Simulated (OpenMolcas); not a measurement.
**Ti³⁺ among point charges: CASSCF and CASPT2 levels and susceptibility**

Aim: the splitting of the states of Ti³⁺ in the field of 6 point charges, its lowest levels with spin-orbit coupling and its magnetic susceptibility.

The numbers are computed with OpenMolcas 26.06 (state-averaged CASSCF and CASPT2, spin-orbit coupling by RASSI with atomic mean-field integrals), except any that are marked as measured or tabulated.

### 1 What is computed

- Species: Ti³⁺ (titanium, Z = 22, 19 electrons)
- Basis: ANO-RCC-VTZP [6s5p3d2f1g], 59 functions
- Scalar Hamiltonian: DKH2, point nucleus
- Inactive shells: 1s 2s 2p 3s 3p
- Active space: 1 electron in 5 orbitals (3d)
- Some configurations of this space: 3d
- Orbitals: optimised for each spin and parity, averaged over all roots

The outer shells:

3d
```
3d [↑ ][  ][  ][  ][  ]
```

The ion sits among 6 point charges of -1 e arranged as an octahedron (Oh), 1.7 Å from the ion.

The work runs as a chain of OpenMolcas steps in one folder; each step below is one input file. Labels, J, g values, rates, χT and fits are worked out afterwards by a script from the matrices that RASSI stores. The input lists half of the charges; inversion (Group=XYZ) makes the rest.

### 2 One- and two-electron integrals

Input file a.inp:

```
&GATEWAY
Coord
1

Ti 0.0 0.0 0.0
Basis=ANO-RCC-VTZP
Group=XYZ
NoMove
AngMom=0.0 0.0 0.0
AMFI
XField
3 Angstrom 0
1.700000 0.000000 0.000000 -1.000000
0.000000 1.700000 0.000000 -1.000000
0.000000 0.000000 1.700000 -1.000000
&SEWARD
```

The run is started by

```sh
$ OMP_NUM_THREADS=1 MOLCAS_MEM=1689 MOLCAS_PROJECT=a pymolcas a.inp > a.log
```

Log:

```text
Basis set label: TI.ANO-RCC...6S5P3D2F1G.

      Electronic valence basis set:
      ------------------
      Associated Effective Charge  22.000000 au
      Associated Actual Charge     22.000000 au
      Nuclear Model: Point charge

      Shell  nPrim  nBasis  Cartesian Spherical Contaminant
         s      21       6        X
         p      15       5        X
         d      10       3                 X
         f       6       2                 X
         g       4       1                 X
                  Relativistic Douglas-Kroll-Hess integrals:
                    - DKH order of Hamiltonian: 2
                    - DKH order of Properties : 0
                  Atomic mean-field integrals
```

### 3 CASSCF: doublets of even parity, 5 roots

Input file a.inp:

```
&RASSCF
FileOrb=start.orb
Symmetry=1
Spin=2
nActEl=1 0 0
Inactive=3 6
Ras2=5 0
CIRoot=5 5 1
SDav=5
CIMx=300
Iter=120 100
PrWF=0.3
OrbListing=Nothing
MaxOrb=0
>>> COPY $Project.JobIph JOB001
```

start.orb holds the contracted functions of the basis, ordered by shell, or the orbitals of the step before.

Log:

```text
Wave function specifications:
      -----------------------------

      Number of closed shell electrons          18
      Number of electrons in active shells       1
      Max number of holes in RAS1 space          0
      Max nr of electrons in RAS3 space          0
      Number of inactive orbitals                9
      Number of active orbitals                  5
      Number of secondary orbitals              45
      Spin quantum number                      0.5
      State symmetry                             1
Orbital specifications:
      -----------------------

      Symmetry species                           1   2
                                                ag  au
      Frozen orbitals                            0   0
      Inactive orbitals                          3   6
      Active orbitals                            5   0
      RAS1 orbitals                              0   0
      RAS2 orbitals                              5   0
      RAS3 orbitals                              0   0
      Secondary orbitals                        22  23
      Deleted orbitals                           0   0
      Number of basis functions                 30  29
      Number of CSFs                             5
      Number of root(s) required                 5
      Iter CI   SX   CI       RASSCF       Energy    max ROT     max BLB   max BLB  Level Ln srch  Step   QN
          iter iter root      energy       change     param      element    value   shift minimum  type update
 Nr of preliminary CI iterations:   1
        1   1   10    0  -856.61761582    0.00E+00  -1.85E-01*   4  10 2 -2.36E-01*  0.46   0.00    SX    NO
        2   1   10    0  -856.68697007   -6.94E-02* -4.28E-02    3  11 1 -4.85E-02*  0.57   0.00    SX    NO
        3   1    9    0  -856.68974278   -2.77E-03* -1.55E-02    3  11 1 -6.22E-03*  0.57   0.00    SX    NO
        4   1    9    0  -856.68998752   -2.45E-04* -4.74E-03    3  11 1 -2.73E-03*  0.57   0.00    SX    NO
        5   1    8    0  -856.69001531   -2.78E-05* -2.51E-03    6  12 2  8.71E-04*  0.57   1.54    LS   YES
        6   1    7    0  -856.69001916   -3.85E-06*  2.66E-04    6  15 2  3.72E-04*  0.57   1.01    QN   YES
        7   1    6    0  -856.69001936   -2.00E-07*  1.03E-04    6   9 2 -8.82E-05   0.57   1.35    QN   YES
        8   1    5    0  -856.69001938   -1.91E-08*  5.42E-06    3  10 1 -5.37E-06   0.57   1.00    QN   YES
        9   1    4    0  -856.69001938   -6.33E-11   1.83E-06    6  15 2 -1.58E-06   0.57   1.42    QN   YES
      Convergence after  9 iterations
       10   1    4    0  -856.69001938   -7.96E-12   1.83E-06    4  13 2 -4.27E-08   0.57   1.42    QN   YES
      Natural orbitals and occupation numbers for root  1
      sym 1:   1.000000   0.000000   0.000000  -0.000000   0.000000
      Natural orbitals and occupation numbers for root  2
      sym 1:  -0.000000   1.000000   0.000000   0.000000  -0.000000
      Natural orbitals and occupation numbers for root  3
      sym 1:   0.000000   1.000000   0.000000  -0.000000  -0.000000
::    RASSCF root number  1 Total energy:   -856.70438459
::    RASSCF root number  2 Total energy:   -856.70438459
::    RASSCF root number  3 Total energy:   -856.70438459
::    RASSCF root number  4 Total energy:   -856.66847158
::    RASSCF root number  5 Total energy:   -856.66847158
```

### 4 State interaction with spin-orbit coupling

Input file a.inp:

```
&RASSI
NrOfJobIphs=1 5
1 2 3 4 5
IphNames
JOB001
EJob
SpinOrbit
DIPRint=1.0
SOCoupling=1000.0
Subsets=2
Property=9
'ANGMOM' 1 'ANGMOM' 2 'ANGMOM' 3 'MLTPL  1' 1 'MLTPL  1' 2 'MLTPL  1' 3
'AMFI' 1 'AMFI' 2 'AMFI' 3
SOProperty=3
'ANGMOM' 1 'ANGMOM' 2 'ANGMOM' 3
```

Log:

```text
SPIN-FREE ENERGIES:
  (Shifted by EMIN (a.u.) =       -856.7043845861)

 SF State       Relative EMIN(au)   Rel lowest level(eV)    D:o, cm**(-1)      L_eff

     1             0.0000000000        0.0000000000              0.0000         2.0
     2             0.0000000000        0.0000000000              0.0000         2.0
     3             0.0000000000        0.0000000000              0.0000         2.0
     4             0.0359130090        0.9772427589           7881.9944         2.0
     5             0.0359130090        0.9772427589           7881.9944         2.0
     Dipole printing threshold changed to   1.00000000E+00
Eigenvalues of complex Hamiltonian:
   -----------------------------------
  (Shifted by EMIN (a.u.) =       -856.7043845861)

 SO State       Relative EMIN(au)   Rel lowest level(eV)    D:o, cm**(-1)     J-value

     1            -0.0003419298        0.0000000000              0.0000         1.7
     2            -0.0003419298        0.0000000000              0.0000         1.6
     3            -0.0003419298        0.0000000000              0.0000         1.4
     4            -0.0003419298        0.0000000000              0.0000         1.3
     5             0.0006462782        0.0268905084            216.8866         2.0
     6             0.0006462782        0.0268905084            216.8866         2.0
     7             0.0359317996        0.9870584612           7961.1634         2.1
     8             0.0359317996        0.9870584612           7961.1634         2.1
     9             0.0359317996        0.9870584612           7961.1634         1.2
    10             0.0359317996        0.9870584612           7961.1634         1.2
Weights of the five most important spin-orbit-free states for each spin-orbit state.

 SO State  Total energy (au)           Spin-free states, spin, and weights
 -------------------------------------------------------------------------------------------------------
    1        -0.000342       3 0.5  0.6663    2 0.5  0.1666    1 0.5  0.1665    5 0.5  0.0004    4 0.5  0.0001
    2        -0.000342       2 0.5  0.5241    1 0.5  0.2542    3 0.5  0.2212    5 0.5  0.0003    4 0.5  0.0002
    3        -0.000342       3 0.5  0.4451    1 0.5  0.4120    2 0.5  0.1424    4 0.5  0.0003    5 0.5  0.0002
    4        -0.000342       1 0.5  0.4999    2 0.5  0.4995    4 0.5  0.0004    5 0.5  0.0001    3 0.5  0.0000
    5         0.000646       1 0.5  0.3333    3 0.5  0.3333    2 0.5  0.3333    5 0.5  0.0000    4 0.5  0.0000
    6         0.000646       3 0.5  0.3333    1 0.5  0.3333    2 0.5  0.3333    5 0.5  0.0000    4 0.5  0.0000
    7         0.035932       5 0.5  0.9995    3 0.5  0.0003    2 0.5  0.0003    1 0.5  0.0000    4 0.5  0.0000
    8         0.035932       5 0.5  0.9995    3 0.5  0.0003    2 0.5  0.0003    1 0.5  0.0000    4 0.5  0.0000
    9         0.035932       4 0.5  0.9995    1 0.5  0.0003    2 0.5  0.0001    3 0.5  0.0001    5 0.5  0.0000
   10         0.035932       4 0.5  0.9995    1 0.5  0.0003    2 0.5  0.0001    3 0.5  0.0001    5 0.5  0.0000
 -------------------------------------------------------------------------------------------------------
```

Time for these steps: 1.7 s (1 thread, shared host).

Spin-free states, with their symmetry labels:

```csv
state,degeneracy,E (cm-1),free-ion L (%)
2T2,3,0,D (100)
2E,2,7882,D (100)
```

With spin-orbit coupling:

```csv
E (cm-1),Degeneracy,Label,2S+1,g
0.0,4,Γ8,2,
216.9,2,Γ7,2,2.00 2.00 2.00
7961,4,Γ8,2,
```

Principal g values are given for doublets only; a zero marks a field direction without first-order Zeeman splitting.

Powder χT (cm³ K/mol): 0.01 at 2 K, 0.01 at 5 K, 0.03 at 10 K, 0.05 at 20 K, 0.12 at 50 K, 0.23 at 100 K, 0.32 at 150 K, 0.39 at 200 K, 0.43 at 250 K, 0.47 at 300 K.

A ligand-field fit to the states below 45000 cm-1 gives 10Dq = 7882 cm-1, the gap between the two states.

### 5 CASPT2: IPEA 0.25, imaginary shift 0.1 (closed shells correlated: 3s 3p)

Input file a.inp:

```
>>> COPY JOB001 $Project.JobIph
&CASPT2
Multistate=5 1 2 3 4 5
NoMult
Frozen=2 3
IPEA=0.25
Imaginary=0.1
MaxIter=60
WThr=0.0 0.3 0.05
PrWF=0.5
NoMix
```

The run is started by

```sh
$ OMP_NUM_THREADS=1 MOLCAS_MEM=1689 MOLCAS_PROJECT=a pymolcas a.inp > a.log
```

Log:

```text
Orbital specifications:
      -----------------------

      Symmetry species                           1   2
                                                ag  au
      Frozen orbitals                            2   3
      Inactive orbitals                          1   3
      Active orbitals                            5   0
      Secondary orbitals                        22  23
      Deleted orbitals                           0   0
      Number of basis functions                 30  29
Type of calculation                        SS-CASPT2
      Fock operator                              state-specific
      IPEA shift                                 0.25
      Real shift                                 0.00
      Imaginary shift                            0.10
      The input orbitals will be transformed to quasi-canonical
Reference energy:        -856.7043845861
      E2 (Non-variational):      -0.2687974759
      Shift correction:          -0.0000879317
      E2 (Variational):          -0.2688854076
      Total energy:            -856.9732699937
      Residual norm:              0.0000000491
      Reference weight:           0.95708
      Contributions to the CASPT2 correlation energy
      Active & Virtual Only:          0.0000000000
      One Inactive Excited:          -0.0541454760
      Two Inactive Excited:          -0.2146520000
Reference energy:        -856.7043845861
      E2 (Non-variational):      -0.2692969183
      Shift correction:          -0.0000886348
      E2 (Variational):          -0.2693855532
      Total energy:            -856.9737701392
      Residual norm:              0.0000000479
      Reference weight:           0.95689
      Contributions to the CASPT2 correlation energy
      Active & Virtual Only:          0.0000000000
      One Inactive Excited:          -0.0546465386
      Two Inactive Excited:          -0.2146503797
::    CASPT2 Root  1     Total energy:   -856.97326999
::    CASPT2 Root  2     Total energy:   -856.97377014
::    CASPT2 Root  3     Total energy:   -856.97377007
::    CASPT2 Root  4     Total energy:   -856.93746720
::    CASPT2 Root  5     Total energy:   -856.93754151
```

This run took 0.67 s in all on 1 thread, shared host.

SS-CASPT2: lowest energy less the reference's lowest, -0.2692 hartree; reference weights 0.957.

States without spin-orbit coupling:

```csv
state,degeneracy,E (cm-1),free-ion L (%)
2T2,3,0,D (100)
2E,2,7923,D (100)
```

With spin-orbit coupling:

| E (cm-1) | Degeneracy | Label | 2S+1 | g |
| --- | --- | --- | --- | --- |
| 0 | 4 | Γ8 | 2 |  |
| 220 | 2 | Γ7 | 2 | 2.00 2.00 2.00 |
| 8000 | 4 | Γ8 | 2 |  |

Powder χT (cm³ K/mol): 0.01 at 2 K, 0.01 at 5 K, 0.03 at 10 K, 0.05 at 20 K, 0.12 at 50 K, 0.23 at 100 K, 0.32 at 150 K, 0.39 at 200 K, 0.43 at 250 K, 0.47 at 300 K.

A ligand-field fit to the states below 45000 cm-1 gives 10Dq = 7923 cm-1, the gap between the two states.

### 6 The methods side by side

A. CASSCF
B. SS-CASPT2, IPEA 0.25, imaginary shift 0.1 (closed shells correlated: 3s 3p)

```csv
method,ground state,first state of that spin (cm-1),first gap with spin-orbit (cm-1),χT at 300 K
A,2T2,2E 7882,216.9,0.47
B,2T2,2E 7923,216.9,0.47
```

### 7 Outcome

```
                                            quantity                                                                        value
                                              method  SS-CASPT2, IPEA 0.25, imaginary shift 0.1 (closed shells correlated: 3s 3p)
                              spin-free ground state                                              2T2, 3-fold in its orbital part
first state of the same spin within the active space                                                              2E at 7920 cm⁻¹
                                        lowest level                                                                    4-fold Γ8
                                          next level                                                                   216.9 cm⁻¹
                                         χT at 300 K                                                               0.47 cm³ K/mol
                           effective moment at 300 K                                                                      1.93 μB
```

Cost by method:

```csv
method,time of its own steps,time with the reference
A. CASSCF,1.7 s,1.7 s
"B. SS-CASPT2, IPEA 0.25, imaginary shift 0.1, +3s 3p",0.67 s,2.4 s
```

Times are of one thread on a shared host.

What this shows: The spin-free ground state (2T2) comes to 100 % from free-ion D terms and keeps the highest spin of the shell. χT at 300 K is 0.47, against 0.38 cm³ K/mol for the spin alone, so orbital moment adds to it. A ligand-field fit to the states below 45000 cm-1 gives 10Dq = 7923 cm-1, the gap between the two states. CASPT2 does not keep the components of a term degenerate, and the means are used. The field of point charges can differ much from that of real complexes. Point charges carry no covalency, so the field is a model and not that of real ligands.
